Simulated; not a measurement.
# CH5ClGaNOSi: single points with varied inputs, part 2 of 2

Gaussian basis; the settings change from run to run. Earlier steps stand in the parts before.

### 6 B2GP-PLYP/aug-pcseg-2

This run has coordinates scaled by 0.96, high accuracy.

File in.yaml:

```yaml
crystal:
  periodic: [false, false, false]
  atoms:
    - {symbol: Si, position_ang: [-0.036727, -1.449597, -0.324117]}
    - {symbol: O, position_ang: [1.096226, -0.553128, -0.996183]}
    - {symbol: C, position_ang: [1.387011, 0.645386, -0.549236]}
    - {symbol: N, position_ang: [0.745341, 1.319974, 0.197016]}
    - {symbol: Ga, position_ang: [-0.861988, 1.217973, 0.913811]}
    - {symbol: Cl, position_ang: [-2.317894, 2.176964, -0.187770]}
    - {symbol: H, position_ang: [-1.248946, -0.695061, -0.103549]}
    - {symbol: H, position_ang: [-0.314765, -2.487996, -1.245889]}
    - {symbol: H, position_ang: [0.393924, -1.931935, 0.941934]}
    - {symbol: H, position_ang: [2.303456, 0.953125, -0.958349]}
    - {symbol: H, position_ang: [-1.145628, 0.804294, 2.312323]}
basis:
  gaussian: {orbitals: aug-pcseg-2}
hamiltonian: {xc: {name: B2GP-PLYP}}
accuracy: high
```

The run is started by

```sh
> dft run in.yaml --threads 2 --pin off --events-out ev --progress --plain --max-ram 22528MiB --backend cuda --devices 0, --max-vram 18GiB
```

What it wrote, cut to the lines that bear on the results:

```text
Functional definition: B2GP-PLYP
  name "B2GP-PLYP"
  cite "Karton, Tarnopolsky, Lamère, Schatz & Martin, J. Phys. Chem. A 112, 12868 (2008) doi:10.1021/jp801805p"
  cite "Becke, Phys. Rev. A 38, 3098 (1988) doi:10.1103/PhysRevA.38.3098"
  cite "Lee, Yang & Parr, Phys. Rev. B 37, 785 (1988) doi:10.1103/PhysRevB.37.785"
[...]
6161 factors; integrals over basis functions are off by at most 4.1e-9 eV
[...]
mean field -77399.07730329 eV, -2844.3636279171 hartree, gradient 8.2e-8 eV, S^2 0.000000; 0 other end points of the search recorded, 0 dependent functions left out
22 core orbitals not correlated: weight in the atoms' cores, before any rotation towards them, 1.000 or more for the frozen orbitals, at most 0.000 for the correlated occupied ones
reference -77399.07732940 eV, -2844.3636288764 hartree; 22, 22 occupied and 368, 368 virtual orbitals, 6161 factors
second order -33.28871567 eV of doubles, -0.00000000 eV of singles
Total energy: -77411.06126704 eV, -2844.8040304617 hartree
```

Run time: 15 s. Hardware: 1 × H100 (card shared with other runs) with 2 threads of AMD EPYC 7R13, shared host; peak host memory 5.2 GiB.

### 7 PBE0/6-31G*

This run has unrestricted orbitals, D3(BJ) with three-body dispersion.

File in.yaml:

```yaml
crystal:
  periodic: [false, false, false]
  atoms:
    - {symbol: Si, position_ang: [-0.038257, -1.509997, -0.337622]}
    - {symbol: O, position_ang: [1.141902, -0.576175, -1.037691]}
    - {symbol: C, position_ang: [1.444803, 0.672277, -0.572121]}
    - {symbol: N, position_ang: [0.776396, 1.374973, 0.205225]}
    - {symbol: Ga, position_ang: [-0.897904, 1.268722, 0.951886]}
    - {symbol: Cl, position_ang: [-2.414473, 2.267671, -0.195594]}
    - {symbol: H, position_ang: [-1.300985, -0.724022, -0.107863]}
    - {symbol: H, position_ang: [-0.327880, -2.591662, -1.297801]}
    - {symbol: H, position_ang: [0.410337, -2.012432, 0.981181]}
    - {symbol: H, position_ang: [2.399434, 0.992838, -0.998280]}
    - {symbol: H, position_ang: [-1.193362, 0.837806, 2.408669]}
basis:
  gaussian: {orbitals: "6-31G*"}
magnetization: {spin_polarized: true, initial_magnetization: 0}
hamiltonian: {xc: {name: PBE0}, dispersion: d3bjatm}
```

The run is started by

```sh
> dft run in.yaml --threads 2 --pin off --events-out ev --progress --plain --max-ram 22528MiB --backend cpu
```

What it wrote:

```text
Functional definition: PBE0
  name "PBE0"
  cite "Adamo & Barone, J. Chem. Phys. 110, 6158 (1999) doi:10.1063/1.478522"
  cite "Perdew, Burke & Ernzerhof, Phys. Rev. Lett. 77, 3865 (1996) doi:10.1103/PhysRevLett.77.3865"
  parent pbe
  parameter a = 0.25
  parameter kappa = 0.804
  parameter beta = 0.06672455060314922
  exchange = (1 - a)*pbe_x(kappa = kappa, mu = beta*pi^2/3) + a*exact_x
  correlation = pbe_c(beta = beta)
1207 factors; integrals over basis functions are off by at most 9.0e-4 eV
mean field evaluation 1: about -77401.0672 eV, gradient 4.2e1 eV
mean field evaluation 2: about -77382.2753 eV, gradient 7.3e1 eV
mean field evaluation 4: about -77407.4309 eV, gradient 7.2e0 eV
mean field evaluation 8: about -77407.7842 eV, gradient 5.5e-1 eV
mean field evaluation 16: about -77407.7859 eV, gradient 2.4e-4 eV
mean field -77407.78590661 eV, -2844.6836631860 hartree, gradient 1.4e-5 eV, S^2 0.000000; 0 other end points of the search recorded, 0 dependent functions left out
reference -77407.78594478 eV, -2844.6836645888 hartree; 44, 44 occupied and 84, 84 virtual orbitals, 1207 factors
Total energy: -77408.06194290 eV, -2844.6938073327 hartree
```

Wall time 6 s (2 threads of AMD EPYC 7R13, shared host).

⟨S²⟩ 0.000.

### 8 HSE06/cc-pVDZ

Set apart from the defaults: relativity set to none.

Edit in.yaml of step 7 so:

```diff
@@ -15,4 +15,3 @@
 basis:
-  gaussian: {orbitals: "6-31G*"}
-magnetization: {spin_polarized: true, initial_magnetization: 0}
-hamiltonian: {xc: {name: PBE0}, dispersion: d3bjatm}
+  gaussian: {orbitals: cc-pVDZ}
+hamiltonian: {xc: {name: HSE06}, pseudopotentials: {relativity: none}}
```

Launched as before.

What it wrote, cut to the lines that bear on the results:

```text
Functional definition: HSE06
  name "HSE06"
  cite "Heyd, Scuseria & Ernzerhof, J. Chem. Phys. 118, 8207 (2003) doi:10.1063/1.1564060"
  cite "Krukau, Vydrov, Izmaylov & Scuseria, J. Chem. Phys. 125, 224106 (2006) doi:10.1063/1.2404663"
  cite "Heyd & Scuseria, J. Chem. Phys. 120, 7274 (2004) doi:10.1063/1.1668634"
  cite "Ernzerhof & Perdew, J. Chem. Phys. 109, 3313 (1998) doi:10.1063/1.476928"
  cite "Perdew, Burke & Ernzerhof, Phys. Rev. Lett. 77, 3865 (1996) doi:10.1103/PhysRevLett.77.3865"
  parent pbe
[...]
  # The whole range is PBE's own exchange, as in plane waves. The composition of these papers is wPBEh.
[...]
1309 factors; integrals over basis functions are off by at most 9.1e-4 eV
112 factors; integrals over basis functions are off by at most 2.9e-7 eV
[...]
mean field -77414.93920369 eV, -2844.9465420053 hartree, gradient 4.9e-5 eV, S^2 0.000000; 0 other end points of the search recorded, 0 dependent functions left out
reference -77414.93924962 eV, -2844.9465436931 hartree; 44, 44 occupied and 86, 86 virtual orbitals, 1309 factors
Total energy: -77414.93924962 eV, -2844.9465436931 hartree
```

Run time: 4.2 s. Hardware: 2 threads of AMD EPYC 7R13, shared host.

### 9 PBE0/aug-cc-pVDZ

Options: multiplicity 3, atoms shaken by 0.03 Å, D3(BJ) with three-body dispersion.

File in.yaml:

```yaml
crystal:
  periodic: [false, false, false]
  atoms:
    - {symbol: Si, position_ang: [-0.067567, -1.508939, -0.342788]}
    - {symbol: O, position_ang: [1.222182, -0.563469, -1.047629]}
    - {symbol: C, position_ang: [1.408262, 0.677355, -0.556868]}
    - {symbol: N, position_ang: [0.784562, 1.386914, 0.251570]}
    - {symbol: Ga, position_ang: [-0.816522, 1.257521, 0.939902]}
    - {symbol: Cl, position_ang: [-2.399730, 2.267444, -0.215924]}
    - {symbol: H, position_ang: [-1.282855, -0.688905, -0.097816]}
    - {symbol: H, position_ang: [-0.305145, -2.584451, -1.310662]}
    - {symbol: H, position_ang: [0.379725, -1.986779, 0.950238]}
    - {symbol: H, position_ang: [2.424576, 0.954385, -1.048791]}
    - {symbol: H, position_ang: [-1.142985, 0.818578, 2.400306]}
basis:
  gaussian: {orbitals: aug-cc-pVDZ}
magnetization: {spin_polarized: true, initial_magnetization: 2}
hamiltonian: {xc: {name: PBE0}, dispersion: d3bjatm}
```

The command is unchanged.

What it wrote, cut to the lines that bear on the results:

```text
Functional definition: PBE0
  name "PBE0"
  cite "Adamo & Barone, J. Chem. Phys. 110, 6158 (1999) doi:10.1063/1.478522"
  cite "Perdew, Burke & Ernzerhof, Phys. Rev. Lett. 77, 3865 (1996) doi:10.1103/PhysRevLett.77.3865"
  parent pbe
[...]
2059 factors; integrals over basis functions are off by at most 5.1e-4 eV
[...]
mean field -77410.88265650 eV, -2844.7974666456 hartree, gradient 1.2e-5 eV, S^2 2.007377; 7 other end points of the search recorded, 0 dependent functions left out
reference -77410.88274115 eV, -2844.7974697564 hartree; 45, 43 occupied and 159, 161 virtual orbitals, 2059 factors
Total energy: -77411.15958432 eV, -2844.8076435553 hartree
```

Wall time 58 s (2 threads of AMD EPYC 7R13, shared host); peak memory 1.2 GiB.

⟨S²⟩ 2.007.

### 10 BHLYP/aug-cc-pVDZ

This run has charge -1, multiplicity 2, a grid of angular degree 11.

File in.yaml:

```yaml
crystal:
  periodic: [false, false, false]
  atoms:
    - {symbol: Si, position_ang: [-0.038257, -1.509997, -0.337622]}
    - {symbol: O, position_ang: [1.141902, -0.576175, -1.037691]}
    - {symbol: C, position_ang: [1.444803, 0.672277, -0.572121]}
    - {symbol: N, position_ang: [0.776396, 1.374973, 0.205225]}
    - {symbol: Ga, position_ang: [-0.897904, 1.268722, 0.951886]}
    - {symbol: Cl, position_ang: [-2.414473, 2.267671, -0.195594]}
    - {symbol: H, position_ang: [-1.300985, -0.724022, -0.107863]}
    - {symbol: H, position_ang: [-0.327880, -2.591662, -1.297801]}
    - {symbol: H, position_ang: [0.410337, -2.012432, 0.981181]}
    - {symbol: H, position_ang: [2.399434, 0.992838, -0.998280]}
    - {symbol: H, position_ang: [-1.193362, 0.837806, 2.408669]}
basis:
  gaussian: {orbitals: aug-cc-pVDZ, final_grid: {core_spheres: 5, valence_spheres: 4, degree: 11}}
total_charge: -1
magnetization: {spin_polarized: true, initial_magnetization: 1}
hamiltonian: {xc: {name: BHLYP}}
output: {forces: true}
```

Same command.

What it wrote, cut to the lines that bear on the results:

```text
Functional definition: BHLYP
  name "BHLYP"
  cite "Becke, J. Chem. Phys. 98, 1372 (1993) doi:10.1063/1.464304"
  cite "Becke, Phys. Rev. A 38, 3098 (1988) doi:10.1103/PhysRevA.38.3098"
  cite "Lee, Yang & Parr, Phys. Rev. B 37, 785 (1988) doi:10.1103/PhysRevB.37.785"
[...]
2059 factors; integrals over basis functions are off by at most 4.8e-4 eV
[...]
mean field -77431.93210609 eV, -2845.5710196500 hartree, gradient 5.4e-7 eV, S^2 0.751001; 9 other end points of the search recorded, 0 dependent functions left out
[...]
reference -77431.93228341 eV, -2845.5710261664 hartree; 45, 44 occupied and 159, 160 virtual orbitals, 2059 factors
Total energy: -77431.93228341 eV, -2845.5710261664 hartree
Atom 0 at    -0.038257    -1.509997    -0.337622 Å, force    -1.053858    -0.888263     0.351328 eV/Å
Atom 1 at     1.141902    -0.576175    -1.037691 Å, force     0.933280     0.682363    -0.396316 eV/Å
Atom 2 at     1.444803     0.672277    -0.572121 Å, force    -0.240397     0.123686     0.080785 eV/Å
Atom 3 at     0.776396     1.374973     0.205225 Å, force     0.747466     0.104416    -0.383176 eV/Å
Atom 4 at    -0.897904     1.268722     0.951886 Å, force    -0.262961    -0.489847     0.913649 eV/Å
Atom 5 at    -2.414473     2.267671    -0.195594 Å, force    -0.518597     0.498596    -0.416829 eV/Å
Atom 6 at    -1.300985    -0.724022    -0.107863 Å, force     0.208740     0.094433     0.014355 eV/Å
Atom 7 at    -0.327880    -2.591662    -1.297801 Å, force     0.075973    -0.249267    -0.126093 eV/Å
Atom 8 at     0.410337    -2.012432     0.981181 Å, force     0.079748     0.019617    -0.018144 eV/Å
Atom 9 at     2.399434     0.992838    -0.998280 Å, force    -0.032876    -0.063825     0.026284 eV/Å
Atom 10 at    -1.193362     0.837806     2.408669 Å, force     0.063483     0.168090    -0.045843 eV/Å
Dipole moment:     0.412027     0.725532    -0.398650 e Å
```

It took 1.9 min on 2 threads of AMD EPYC 7R13, shared host; peak memory 1.3 GiB.

Largest force 1.422 eV/Å, ⟨S²⟩ 0.751.

### 11 All runs side by side

```tsv
level	charge	multiplicity	geometry	functions	energy (eV)	time
SVWN5/aug-cc-pVDZ	0	1	relaxed	204	-77244.813	3.8 s
BLYP/def2-SVP	0	1	shaken	135	-77415.369	3.2 s
B97M-V/def2-TZVPD	0	1	relaxed	302	-77422.530	3.7 s
PBEsol/aug-cc-pVTZ	1	2	relaxed, point charge	412	-77320.454	6.5 s
B2GP-PLYP/aug-pcseg-2	0	1	scaled	412	-77411.061	15 s
PBE0/6-31G*	0	1	relaxed	128	-77408.062	6 s
HSE06/cc-pVDZ	0	1	relaxed	130	-77414.939	4.2 s
PBE0/aug-cc-pVDZ	0	3	shaken	204	-77411.160	58 s
BHLYP/aug-cc-pVDZ	-1	2	relaxed	204	-77431.932	1.9 min
```

### 12 Outcome

The summary covers parts 1 to 2.

| quantity | value |
| --- | --- |
| runs | 9 |
| quickest | BLYP/def2-SVP, 3.2 s |
| slowest | BHLYP/aug-cc-pVDZ, 1.9 min |
| spread of total energies, same state and geometry | 177.7 eV |

What this shows: BHLYP/aug-cc-pVDZ took 37 times as long as BLYP/def2-SVP. The jobs differ in tasks and options as well as level. The totals spread over 178 eV; they can't be compared across methods or bases. At the PBE0-D4/def2-TZVP geometry and in the same state, runs without warnings or point charges leave forces up to 1.32 eV/Å (SVWN5/aug-cc-pVDZ), against 19.1 eV/Å where the atoms were moved.
